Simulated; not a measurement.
# Si: a stacking-fault curve

This session takes Si and sets out to slide the crystal rigidly across a (0 0 1) plane.

Computed with an electronic-structure code (DFT r2SCAN, scalar-relativistic, plane waves, PAW, unless a step's input says otherwise).

2 further runs of the same task are left out: 2 set aside as unsound or not needed.

## (1) The structure to begin with

The structure is hexagonal, space group P6_3/mmc (No. 194). Conventional cell: a = 2.639 Å, b = 2.639 Å, c = 4.553 Å, α = 90.00°, β = 90.00°, γ = 120.00°. Si (site symmetry -6m2) has 12 Si at 2.64 to 2.74 Å as nearest neighbours.

Coordinates:

```xyz
6
Lattice="-2.6392 0.0000 0.0000 -1.3196 -2.2856 0.0000 0.0000 0.0000 13.6595" Properties=species:S:1:pos:R:3 pbc="T T T"
Si   -1.3196   -0.7619    1.1383
Si   -1.3196   -0.7619    5.6914
Si   -1.3196   -0.7619   10.2446
Si   -2.6392   -1.5237    3.4149
Si   -2.6392   -1.5237    7.9680
Si   -2.6392   -1.5237   12.5212
```

It goes back to an entry of the Materials Project, which need not be the stable form.

It is built from the cell relaxed beforehand with the same method (13.73 Å³/atom).

## (2) Zero of energy

The cell is repeated 3 times, 6 atoms in all. The reference gives a free energy of -3830.2525 eV, pressure -0.14 GPa, largest force 0.000 eV/Å and gap on the mesh none (metal). It was computed beforehand with the settings of the runs below.

## (3) Next: a stacking-fault curve

The cut lies on the cell's a–b face, a (0 0 1) plane of area 6.03 Å², between layers 2.28 Å apart (Si below, Si above); the cell is 13.7 Å thick. Vector c is tilted by f times 1·a + 1·b (length 4.571 Å) with the atoms' Cartesian places fixed: one unrelaxed fault per cell.

## (4) Point f = 0.167

File input.yaml:

```yaml
crystal:
  lattice:
    - [-2.6391948715, 0.0, 0.0]
    - [-1.3195974358, -2.2856098043, 0.0]
    - [-0.6599306776, -0.3810111544, 13.6594726067]
  atoms:
    - { symbol: Si, position: [0.1805222217, 0.1805222217, 0.9166833333] }
    - { symbol: Si, position: [0.291655555, 0.291655555, 0.2500166667] }
    - { symbol: Si, position: [0.2360888883, 0.2360888883, 0.58335] }
    - { symbol: Si, position: [0.6527722217, 0.6527722217, 0.08335] }
    - { symbol: Si, position: [0.597205555, 0.597205555, 0.4166833333] }
    - { symbol: Si, position: [0.5416388883, 0.5416388883, 0.7500166667] }
basis:
  ecutwfc: 500
kpoints:
  mp_grid: { grid: [25, 25, 5] }
hamiltonian:
  xc: r2scan
scf:
  occupations: { method: gaussian, width: 0.15 }
output:
  forces: true
  stress: true
  eigenvalues: true
  write_density: true
  write_potential: true
  elf: true
  volumetric_format: npy
```

On the command line:

```sh
> dft run input.yaml --threads 2 --pin off --max-ram 5120MiB --backend cpu --events-out ev --progress --plain --runs-dir out
```

The log of the run, shortened:

```text
Warning: RAYON_NUM_THREADS=2 ignored (pool sized by the plan → 2); use --threads N
[...]
Pseudopotentials: kind: paw
Pseudopotential: Si, paw, valence charge 4, recommended cutoff 500 eV (meta_gga), Si.paw
Functional definition: r2SCAN
[...]
Crystal: 6 atoms, lattice volume = 82.396 Å³
Basis set: ecut = 500 eV, 2095 PW (Γ), exchange–correlation on 80×80×400 points (64 copies of the dense FFT grid, shifted against one another)
Bands: 18, of which v1, the nominal top of the filled ones, is band 12 counted from 1 (11 counted from 0)
Symmetry: 4 space group operations
Space group: C2/m (ITA 12), of the structure as read, at distance tolerance 4.4e-5 Å
k-points: 819 of 3125
[...]
SCF iter   1: F=—  HF=-3830.137420 eV  |F-HF|=—  |Δ(HF+E_count)|=         —  Δρ=7.01e-3  dr2=5.34e-2  dr2_τ=2.99e-2  ethr=1.77e-3  ⟨swp⟩=7.5  Hψ=211937  notcnv=0  defer=268
[...]
SCF iter   9: F=-3830.201620 eV  HF=-3830.201620 eV  |F-HF|=7.37e-9  |Δ(HF+E_count)|=   2.29e-7  Δρ=3.30e-6  dr2=1.02e-8  dr2_τ=8.20e-11  ethr=4.17e-10  ⟨swp⟩=13.0  Hψ=134516  notcnv=0
[...]
SCF converged after 9 iterations
Free energy (F): -3830.201620 eV
[...]
E sigma→0 (E₀):  -3830.188963 eV
Entropy (-TS):   -0.025315 eV (-4.219 meV/atom)
Fermi energy:    11.510652 eV
[...]
--- Forces (eV/Å), atoms counted from 1 ---
  atom   1  Si    -0.04830976    -0.02789165    -0.14769398
  atom   2  Si     0.04416868     0.02550080    -0.00635102
  atom   3  Si    -0.00096696    -0.00055828     0.00091300
  atom   4  Si     0.04830976     0.02789165     0.14769398
  atom   5  Si     0.00096696     0.00055828    -0.00091300
  atom   6  Si    -0.04416868    -0.02550080     0.00635102
[...]
--- Stress (GPa, compression-positive) ---
        0.490814       0.115536       1.248045
        0.115536       0.357404       0.720559
        1.248045       0.720559       0.365520
  P = ⅓ Tr σ = 0.4046 GPa (4.046 kbar)
--- Band table (eV; the first three rows and the last of 819) ---
  k-point 0: bands = ["-4.3779", "-3.5543", "-3.5525", "-1.1032", "-1.1031", "2.4984", "3.4189", "8.5005", "8.5112", "15.3038", "15.3318", "21.6435", "21.8760", "22.1664", "22.1978", "22.3423", "22.5939", "22.6628", "22.9397", "22.9412", "23.0407", "23.3326", "23.3409", "23.3999"]
[...]
```

It took 67 s on 2 threads of Intel Xeon 6975P-C (Granite Rapids), shared host; peak memory 1.9 GiB.

The maps below are laid out on this run's own conventional cell (a, b, c = 4.571, 2.639, 13.681 Å).

Density in a lattice plane of the grid's cell (edges 4.57 and 13.68 Å, at 0.000 of the third edge), which holds Si.

Ten even steps from '0' (0.07 e/Å³) to '9' (0.40 e/Å³):
```
85664776
96666932
42355688
43598855
76930967
43699755
32455797
76766907
65656948
22476675
55958756
66916857
23698654
34556987
67769309
34557987
23797554
58619667
57758556
43674367
```
Columns run along the first of these edges and rows up along the second, over one cell in 8 and 20 even steps from the bottom left corner. Atoms in the plane (fractional): Si at (0.82, 0.92), Si at (0.71, 0.25), Si at (0.76, 0.58), Si at (0.35, 0.08), Si at (0.40, 0.42), Si at (0.46, 0.75).

ELF in the same plane.

Ten even steps from ' ' (0.13) to '@' (0.70):
```
%%++****==##++==
@@******++@@----
==  ::++++##@@@@
==::++%%##%%++++
%%##@@--**%%++**
--::**%%%%%%====
::  --++++%%@@%%
@@**##++**##++++
**++**==++%%==##
    ==######%%++
++++%%==**##==**
####%%++==##==##
  ..##@@@@**++==
::--====##%%##%%
##%%##==%%--**@@
::--++==##%%####
  ::%%@@%%++++--
**@@==++%%**++##
==##++==%%==++**
::..**%%--::##%%
```
Columns run along the first of these edges and rows up along the second, over one cell in 8 and 20 even steps from the bottom left corner. Atoms in the plane (fractional): Si at (0.82, 0.92), Si at (0.71, 0.25), Si at (0.76, 0.58), Si at (0.35, 0.08), Si at (0.40, 0.42), Si at (0.46, 0.75).

Both are smooth fields of the valence electrons: close to the nuclei they are not physical.

Maxima of ELF outside the ion cores: 0.72 on the Si–Si line, 0.9 Å from Si; 0.71 beside Si, off the lines to its neighbours, 0.9 Å from Si; 0.67 in the shell around Si, 0.9 Å from Si.

## (5) At f = 0.333

File input.yaml:

```yaml
crystal:
  lattice:
    - [-2.6391948715, 0.0, 0.0]
    - [-1.3195974358, -2.2856098043, 0.0]
    - [-1.319465476, -0.7617937478, 13.6594726067]
  atoms:
    - { symbol: Si, position: [0.0278027783, 0.0278027783, 0.9166833333] }
    - { symbol: Si, position: [0.2500027783, 0.2500027783, 0.2500166667] }
    - { symbol: Si, position: [0.1389027783, 0.1389027783, 0.58335] }
    - { symbol: Si, position: [0.6388861117, 0.6388861117, 0.08335] }
    - { symbol: Si, position: [0.5277861117, 0.5277861117, 0.4166833333] }
    - { symbol: Si, position: [0.4166861117, 0.4166861117, 0.7500166667] }
basis:
  ecutwfc: 500
kpoints:
  mp_grid: { grid: [25, 25, 5] }
hamiltonian:
  xc: r2scan
scf:
  occupations: { method: gaussian, width: 0.15 }
output:
  forces: true
  stress: true
  eigenvalues: true
```

On the command line:

```sh
> dft run input.yaml --threads 2 --pin off --max-ram 5120MiB --backend cpu --events-out ev --progress --plain --runs-dir out
```

The log of the run, shortened:

```text
Warning: RAYON_NUM_THREADS=2 ignored (pool sized by the plan → 2); use --threads N
[...]
Pseudopotentials: kind: paw
Pseudopotential: Si, paw, valence charge 4, recommended cutoff 500 eV (meta_gga), Si.paw
Functional definition: r2SCAN
[...]
Crystal: 6 atoms, lattice volume = 82.396 Å³
Basis set: ecut = 500 eV, 2083 PW (Γ), exchange–correlation on 80×80×432 points (64 copies of the dense FFT grid, shifted against one another)
Bands: 18, of which v1, the nominal top of the filled ones, is band 12 counted from 1 (11 counted from 0)
Symmetry: 4 space group operations
Space group: C2/m (ITA 12), of the structure as read, at distance tolerance 4.4e-5 Å
k-points: 819 of 3125
[...]
SCF iter   1: F=—  HF=-3830.074460 eV  |F-HF|=—  |Δ(HF+E_count)|=         —  Δρ=6.98e-3  dr2=6.09e-2  dr2_τ=2.94e-2  ethr=1.77e-3  ⟨swp⟩=7.4  Hψ=211453  notcnv=0  defer=292
[...]
SCF iter   9: F=-3830.133985 eV  HF=-3830.133985 eV  |F-HF|=6.27e-8  |Δ(HF+E_count)|=   6.81e-7  Δρ=6.77e-6  dr2=2.94e-8  dr2_τ=2.84e-10  ethr=4.17e-10  ⟨swp⟩=9.1  Hψ=103604  notcnv=0
[...]
SCF converged after 9 iterations
Free energy (F): -3830.133985 eV
[...]
E sigma→0 (E₀):  -3830.121075 eV
Entropy (-TS):   -0.025819 eV (-4.303 meV/atom)
Fermi energy:    11.505664 eV
[...]
--- Forces (eV/Å), atoms counted from 1 ---
  atom   1  Si    -0.00176024    -0.00101627    -0.03958581
  atom   2  Si     0.00149237     0.00086162    -0.02253027
  atom   3  Si     0.00007543     0.00004355    -0.01528146
  atom   4  Si     0.00176024     0.00101627     0.03958581
  atom   5  Si    -0.00007543    -0.00004355     0.01528146
  atom   6  Si    -0.00149237    -0.00086162     0.02253027
[...]
--- Stress (GPa, compression-positive) ---
        0.493585       0.045156      -0.013163
        0.045156       0.441443      -0.007600
       -0.013163      -0.007600       0.078242
  P = ⅓ Tr σ = 0.3378 GPa (3.378 kbar)
--- Band table (eV; the first three rows and the last of 819) ---
[... band rows left out ...]
[...]
```

Run time: 59 s. Hardware: 2 threads of Intel Xeon 6975P-C (Granite Rapids), shared host; peak memory 1.9 GiB.

## (6) f = 0.500

File input.yaml:

```yaml
crystal:
  lattice:
    - [-2.6391948715, 0.0, 0.0]
    - [-1.3195974358, -2.2856098043, 0.0]
    - [-1.9793961537, -1.1428049021, 13.6594726067]
  atoms:
    - { symbol: Si, position: [-0.1250083333, -0.1250083333, 0.9166833333] }
    - { symbol: Si, position: [0.208325, 0.208325, 0.2500166667] }
    - { symbol: Si, position: [0.0416583333, 0.0416583333, 0.58335] }
    - { symbol: Si, position: [0.6249916667, 0.6249916667, 0.08335] }
    - { symbol: Si, position: [0.458325, 0.458325, 0.4166833333] }
    - { symbol: Si, position: [0.2916583333, 0.2916583333, 0.7500166667] }
basis:
  ecutwfc: 500
kpoints:
  mp_grid: { grid: [25, 25, 5] }
hamiltonian:
  xc: r2scan
scf:
  occupations: { method: gaussian, width: 0.15 }
output:
  forces: true
  stress: true
  eigenvalues: true
```

On the command line:

```sh
> dft run input.yaml --threads 2 --pin off --max-ram 5120MiB --backend cpu --events-out ev --progress --plain --runs-dir out
```

The log of the run, shortened:

```text
Warning: RAYON_NUM_THREADS=2 ignored (pool sized by the plan → 2); use --threads N
[...]
Pseudopotentials: kind: paw
Pseudopotential: Si, paw, valence charge 4, recommended cutoff 500 eV (meta_gga), Si.paw
Functional definition: r2SCAN
[...]
Crystal: 6 atoms, lattice volume = 82.396 Å³
Basis set: ecut = 500 eV, 2069 PW (Γ), exchange–correlation on 80×80×432 points (64 copies of the dense FFT grid, shifted against one another)
Bands: 18, of which v1, the nominal top of the filled ones, is band 12 counted from 1 (11 counted from 0)
Symmetry: 4 space group operations
Space group: C2/m (ITA 12), of the structure as read, at distance tolerance 4.4e-5 Å
k-points: 819 of 3125
[...]
SCF iter   1: F=—  HF=-3830.145951 eV  |F-HF|=—  |Δ(HF+E_count)|=         —  Δρ=7.00e-3  dr2=6.73e-2  dr2_τ=3.09e-2  ethr=1.77e-3  ⟨swp⟩=7.4  Hψ=211533  notcnv=0  defer=351
[...]
SCF iter   9: F=-3830.212920 eV  HF=-3830.212920 eV  |F-HF|=1.67e-8  |Δ(HF+E_count)|=   9.14e-8  Δρ=8.33e-6  dr2=4.46e-8  dr2_τ=3.23e-10  ethr=4.17e-10  ⟨swp⟩=9.0  Hψ=94794  notcnv=0
[...]
SCF converged after 9 iterations
Free energy (F): -3830.212920 eV
[...]
E sigma→0 (E₀):  -3830.200261 eV
Entropy (-TS):   -0.025318 eV (-4.220 meV/atom)
Fermi energy:    11.483826 eV
[...]
--- Forces (eV/Å), atoms counted from 1 ---
  atom   1  Si     0.11412190     0.06588831    -0.59728257
  atom   2  Si     0.03501714     0.02021716     0.01811035
  atom   3  Si     0.03569764     0.02061004     0.03147578
  atom   4  Si    -0.11412190    -0.06588831     0.59728257
  atom   5  Si    -0.03569764    -0.02061004    -0.03147578
  atom   6  Si    -0.03501714    -0.02021716    -0.01811035
[...]
--- Stress (GPa, compression-positive) ---
        0.612980       0.200585      -1.014593
        0.200585       0.381365      -0.585775
       -1.014594      -0.585776       2.599035
  P = ⅓ Tr σ = 1.1978 GPa (11.978 kbar)
--- Band table (eV; the first three rows and the last of 819) ---
[... band rows left out ...]
[...]
```

Wall time 53 s (2 threads of Intel Xeon 6975P-C (Granite Rapids), shared host); peak memory 1.9 GiB.

## (7) All points together

Collected from the runs (energy zero: the undisturbed cell):

| f | γ (mJ/m²) | shear traction (GPa) |
| --- | --- | --- |
| 0.000 | 0 | 0.0 |
| 0.167 | 135 | 3.4 |
| 0.333 | 315 | 0.1 |
| 0.500 | 105 | -3.7 |

## (8) Summary of results

| quantity | value |
| --- | --- |
| highest fault energy sampled | 315 mJ/m² at f = 0.333 |
| largest shear traction sampled | 3.7 GPa |

**Reading.** Of the points run, the one at f = 0.333 is highest, 315 mJ/m². Nothing is relaxed, so these energies are upper bounds; letting the layers move apart would lower them.
